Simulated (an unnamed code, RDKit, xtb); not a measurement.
# C6H12S: which of the isomers drawn lies lowest?, part 2 of 2

A sample of isomers of C6H12S is drawn. Aim: find which of them has the lowest free energy at 298.15 K, then its properties. The sample is small against all isomers, and the most stable one of this formula need not be in it.

xtb, the unnamed code and PySCF; isolated molecules. Earlier steps stand in the parts before.

## (9) Last filter: a higher level

Single points at CCSD(T)/def2-SVP + MP2/def2-TZVPP - MP2/def2-SVP on the refined geometries decide the order.

c696a, CCSD(T)/def2-SVP:

Contents of input.yaml:

```yaml
crystal:
  periodic: [false, false, false]
  atoms:
    - {symbol: C, position_ang: [-0.478652, -1.384597, 0.874996]}
    - {symbol: C, position_ang: [-0.778604, -0.458441, -0.299633]}
    - {symbol: C, position_ang: [-1.226940, 0.920771, 0.177546]}
    - {symbol: C, position_ang: [-0.210937, 1.542360, 1.129697]}
    - {symbol: C, position_ang: [0.084529, 0.615761, 2.304151]}
    - {symbol: C, position_ang: [0.535401, -0.764046, 1.831086]}
    - {symbol: S, position_ang: [-0.002687, -3.063335, 0.340658]}
    - {symbol: H, position_ang: [1.126911, -2.692528, -0.303117]}
    - {symbol: H, position_ang: [-1.418125, -1.565556, 1.428404]}
    - {symbol: H, position_ang: [-1.536182, -0.919117, -0.951983]}
    - {symbol: H, position_ang: [0.138756, -0.357081, -0.908461]}
    - {symbol: H, position_ang: [-2.199460, 0.826299, 0.693951]}
    - {symbol: H, position_ang: [-1.400759, 1.579677, -0.688445]}
    - {symbol: H, position_ang: [0.726994, 1.741100, 0.579776]}
    - {symbol: H, position_ang: [-0.570617, 2.519045, 1.491585]}
    - {symbol: H, position_ang: [0.850742, 1.056039, 2.962470]}
    - {symbol: H, position_ang: [-0.826544, 0.506997, 2.920195]}
    - {symbol: H, position_ang: [0.705318, -1.440431, 2.682753]}
    - {symbol: H, position_ang: [1.503511, -0.674506, 1.304553]}
basis:
  gaussian:
    orbitals: def2-SVP
correlation:
  method: ccsd_t
  frozen_orbitals: {H: 0, C: 1, S: 5}
```

Command:

```console
$ dft run input.yaml --threads 4 --pin off --max-ram 8700MiB --events-out events.jsonl --progress --plain --runs-dir runs
```

The program printed, cut to the lines that bear on the results:

```text
Warning: RAYON_NUM_THREADS=4 ignored (pool sized by the plan → 4); use --threads N
Functional definition: HF
  name "HF"
[...]
1666 factors; integrals over basis functions are off by at most 1.1e-3 eV
[...]
mean field -17182.43946119 eV, -631.4430035229 hartree, gradient 1.8e-6 eV, S^2 0.000000; 0 other end points of the search recorded, 0 dependent functions left out
11 core orbitals not correlated: weight in the atoms' cores, before any rotation towards them, 1.000 or more for the frozen orbitals, at most 0.000 for the correlated occupied ones
reference -17182.43946119 eV, -631.4430035229 hartree; 21, 21 occupied and 130, 130 virtual orbitals, 1666 factors
second order -26.87421811 eV of doubles, -0.00000000 eV of singles
cycle   1  -28.33900786 eV  change    -1.5e0 eV  update   1.0e-1
[...]
cycle   8  -29.17976745 eV  change   -1.3e-5 eV  update   2.2e-5
perturbative correction -0.94938612 eV, -0.0348892966 hartree
Total energy: -17212.56861477 eV, -632.5502294946 hartree
```

Wall time 60 s (4 threads of AMD EPYC 7R13 (Zen 3), shared host); peak memory 1.8 GiB.

## (10) c696a at MP2/def2-TZVPP

Contents of input.yaml:

```yaml
crystal:
  periodic: [false, false, false]
  atoms:
    - symbol: C
      position_ang: [-0.478652, -1.384597, 0.874996]
    - symbol: C
      position_ang: [-0.778604, -0.458441, -0.299633]
    - symbol: C
      position_ang: [-1.226940, 0.920771, 0.177546]
    - symbol: C
      position_ang: [-0.210937, 1.542360, 1.129697]
    - symbol: C
      position_ang: [0.084529, 0.615761, 2.304151]
    - symbol: C
      position_ang: [0.535401, -0.764046, 1.831086]
    - symbol: S
      position_ang: [-0.002687, -3.063335, 0.340658]
    - symbol: H
      position_ang: [1.126911, -2.692528, -0.303117]
    - symbol: H
      position_ang: [-1.418125, -1.565556, 1.428404]
    - symbol: H
      position_ang: [-1.536182, -0.919117, -0.951983]
    - symbol: H
      position_ang: [0.138756, -0.357081, -0.908461]
    - symbol: H
      position_ang: [-2.199460, 0.826299, 0.693951]
    - symbol: H
      position_ang: [-1.400759, 1.579677, -0.688445]
    - symbol: H
      position_ang: [0.726994, 1.741100, 0.579776]
    - symbol: H
      position_ang: [-0.570617, 2.519045, 1.491585]
    - symbol: H
      position_ang: [0.850742, 1.056039, 2.962470]
    - symbol: H
      position_ang: [-0.826544, 0.506997, 2.920195]
    - symbol: H
      position_ang: [0.705318, -1.440431, 2.682753]
    - symbol: H
      position_ang: [1.503511, -0.674506, 1.304553]
basis:
  gaussian:
    orbitals: def2-TZVPP
correlation:
  method: mp2
  frozen_orbitals: {H: 0, C: 1, S: 5}
```

Command:

```console
$ dft run input.yaml --threads 4 --pin off --max-ram 8700MiB --events-out events.jsonl --progress --plain --runs-dir runs
```

The program printed:

```text
Warning: RAYON_NUM_THREADS=4 ignored (pool sized by the plan → 4); use --threads N
[... 2 set-up lines as earlier in the session ...]
  exchange = exact_x
  correlation = 0
2300 factors; integrals over basis functions are off by at most 9.3e-4 eV
mean field evaluation 1: about -17186.9882 eV, gradient 4.4e1 eV
mean field evaluation 2: about -17187.3539 eV, gradient 4.4e1 eV
mean field evaluation 4: about -17192.8846 eV, gradient 6.3e0 eV
mean field evaluation 8: about -17193.0132 eV, gradient 3.7e-1 eV
mean field -17193.01380498 eV, -631.8316034895 hartree, gradient 3.6e-6 eV, S^2 0.000000; 0 other end points of the search recorded, 0 dependent functions left out
11 core orbitals not correlated: weight in the atoms' cores, before any rotation towards them, 1.000 or more for the frozen orbitals, at most 0.000 for the correlated occupied ones
reference -17193.01380498 eV, -631.8316034895 hartree; 21, 21 occupied and 364, 364 virtual orbitals, 2300 factors
second order -33.06842699 eV of doubles, -0.00000000 eV of singles
Total energy: -17226.08223197 eV, -633.0468457668 hartree
```

Wall time 19 s (4 threads of AMD EPYC 7R13 (Zen 3), shared host); peak memory 1.8 GiB.

## (11) c689a at CCSD(T)/def2-SVP

Contents of input.yaml:

```yaml
crystal:
  periodic: [false, false, false]
  atoms:
    - {symbol: C, position_ang: [-2.464029, -0.453266, -2.205280]}
    - {symbol: C, position_ang: [-1.186730, -0.521203, -1.388774]}
    - {symbol: C, position_ang: [0.096090, -0.430078, -2.226648]}
    - {symbol: C, position_ang: [1.213912, -0.991397, -1.335328]}
    - {symbol: C, position_ang: [0.506110, -1.865978, -0.273707]}
    - {symbol: C, position_ang: [-0.975681, -1.849437, -0.655897]}
    - {symbol: S, position_ang: [-1.112096, 0.893691, -0.202093]}
    - {symbol: H, position_ang: [-3.353277, -0.544005, -1.562624]}
    - {symbol: H, position_ang: [-2.492382, -1.275675, -2.939876]}
    - {symbol: H, position_ang: [-2.535635, 0.501345, -2.746155]}
    - {symbol: H, position_ang: [-2.171486, 0.517458, 0.546946]}
    - {symbol: H, position_ang: [0.291604, 0.589031, -2.595179]}
    - {symbol: H, position_ang: [-0.049372, -1.068316, -3.114679]}
    - {symbol: H, position_ang: [1.770424, -0.175874, -0.851089]}
    - {symbol: H, position_ang: [1.944584, -1.562052, -1.927687]}
    - {symbol: H, position_ang: [0.637989, -1.426177, 0.725175]}
    - {symbol: H, position_ang: [0.905587, -2.890037, -0.231610]}
    - {symbol: H, position_ang: [-1.198305, -2.661083, -1.371897]}
    - {symbol: H, position_ang: [-1.655359, -1.980897, 0.200241]}
basis:
  gaussian: {orbitals: def2-SVP}
correlation: {method: ccsd_t, frozen_orbitals: {H: 0, C: 1, S: 5}}
```

Command:

```console
$ dft run input.yaml --threads 4 --pin off --max-ram 8700MiB --events-out events.jsonl --progress --plain --runs-dir runs
```

The program printed, cut to the lines that bear on the results:

```text
Warning: RAYON_NUM_THREADS=4 ignored (pool sized by the plan → 4); use --threads N
[... 2 set-up lines as earlier in the session ...]
[...]
1658 factors; integrals over basis functions are off by at most 1.5e-3 eV
[...]
mean field -17182.17792846 eV, -631.4333923723 hartree, gradient 2.8e-6 eV, S^2 0.000000; 0 other end points of the search recorded, 0 dependent functions left out
11 core orbitals not correlated: weight in the atoms' cores, before any rotation towards them, 1.000 or more for the frozen orbitals, at most 0.000 for the correlated occupied ones
reference -17182.17792846 eV, -631.4333923723 hartree; 21, 21 occupied and 130, 130 virtual orbitals, 1658 factors
second order -26.97936739 eV of doubles, -0.00000000 eV of singles
cycle   1  -28.38844561 eV  change    -1.4e0 eV  update   1.1e-1
[...]
cycle   8  -29.24532526 eV  change   -1.3e-5 eV  update   2.4e-5
perturbative correction -0.96710810 eV, -0.0355405672 hartree
Total energy: -17212.39036182 eV, -632.5436788198 hartree
```

It took 54 s on 4 threads of AMD EPYC 7R13 (Zen 3), shared host; peak memory 1.8 GiB.

## (12) Putting it together

Energies in kcal/mol from c696a; G adds the thermal terms to the CCSD(T)/def2-SVP + MP2/def2-TZVPP - MP2/def2-SVP energy. The columns left of the relaxed level are at the tight-binding geometries.

```csv
label,SMILES,spin,GFN2-xTB,HF/STO-3G,r2SCAN-D4/def2-SVP,PBE0-D3(BJ)/def2-SVP,HF/def2-SVP,MP2/def2-SVP,CCSD(T)/def2-SVP + MP2/def2-TZVPP - MP2/def2-SVP,G,share at equilibrium,T1
c696a,SC1CCCCC1,singlet,0.0,0.0,0.0,0.0,0.0,0.0,0.0,0.0,96.6 %,0.008
c689a,CC1(S)CCCC1,singlet,4.0,6.4,4.8,5.0,6.0,3.6,3.4,2.0,3.4 %,0.008
c232a,CSC1CCCC1,singlet,10.0,2.3,10.7,10.5,10.6,11.9,8.2,7.4,< 0.1 %,0.008
c678a,C1CCCSCC1,singlet,11.6,5.7,9.9,9.6,11.5,12.4,9.4,10.9,< 0.1 %,0.008
c892b,CC(C)C[C@@H]1CS1,singlet,20.5,34.3,18.8,19.9,19.8,18.8,16.2,14.5,< 0.1 %,0.008
c168a,CCC[C@@H]1CCS1,singlet,18.8,18.0,21.9,21.5,21.0,22.9,18.5,17.2,< 0.1 %,0.008
c298c,CC1(CS)CCC1,singlet,19.3,29.7,26.2,25.2,27.0,25.8,24.3,21.6,< 0.1 %,0.008
```

Lowest found: c696a, `SC1CCCCC1`, a singlet. Some bond lengths: C1–C2 1.526 Å, C2–C3 1.527 Å, C3–C4 1.525 Å, C4–C5 1.525 Å, C1–C6 1.526 Å, C5–C6 1.527 Å, C1–S7 1.825 Å, S7–H8 1.352 Å, C1–H9 1.105 Å, C2–H10 1.101 Å, C2–H11 1.106 Å, C3–H12 1.105 Å, C3–H13 1.102 Å, C4–H14 1.105 Å, C4–H15 1.102 Å, C5–H16 1.102 Å. Some angles: C1–C2–C3 111.4°, C2–C1–C6 111.5°, C2–C1–S7 112.6°, C6–C1–S7 112.6°, C2–C3–C4 111.6°, C3–C4–C5 111.2°, C4–C5–C6 111.6°, C1–C6–C5 111.4°, C1–C2–H10 109.7°, C1–C2–H11 108.5°.

```xyz
19

C    -0.4787   -1.3846    0.8750
C    -0.7786   -0.4584   -0.2996
C    -1.2269    0.9208    0.1775
C    -0.2109    1.5424    1.1297
C     0.0845    0.6158    2.3042
C     0.5354   -0.7640    1.8311
S    -0.0027   -3.0633    0.3407
H     1.1269   -2.6925   -0.3031
H    -1.4181   -1.5656    1.4284
H    -1.5362   -0.9191   -0.9520
H     0.1388   -0.3571   -0.9085
H    -2.1995    0.8263    0.6940
H    -1.4008    1.5797   -0.6884
H     0.7270    1.7411    0.5798
H    -0.5706    2.5190    1.4916
H     0.8507    1.0560    2.9625
H    -0.8265    0.5070    2.9202
H     0.7053   -1.4404    2.6828
H     1.5035   -0.6745    1.3046
```

## (13) Results

The summary covers parts 1 to 2.

```
                                 quantity                                                                     value
                   lowest structure found                                                        SC1CCCCC1, singlet
                            next finalist                            CC1(S)CCCC1, singlet, 2.0 kcal/mol higher in G
share at equilibrium, among the finalists                                                                    96.6 %
                                   funnel  49 starts, 48 minima at GFN2-xTB, 18 screening runs, 7 relaxed, 7 ranked
```

The search ends on `SC1CCCCC1`. The margin, 2.0 kcal/mol, is modest. GFN2-xTB, HF/STO-3G, r2SCAN-D4/def2-SVP, PBE0-D3(BJ)/def2-SVP, HF/def2-SVP and MP2/def2-SVP already put its bonding pattern lowest among the structures in one piece. 32 minima inside the window were never screened. Measured heats of formation are -96.2 kJ/mol (298.15 K; CRC Handbook of Chemistry and Physics) for c696a and -64.7 kJ/mol (298.15 K; CRC Handbook of Chemistry and Physics) for c232a: a difference of +31.5 kJ/mol, against +37.2 calculated. The search is not exhaustive (a finite list of starts, one conformer a finalist), so a lower isomer can't be ruled out. Only 14 drawn patterns were tried, so whole families of isomers are missing, and the result ranks this sample alone.
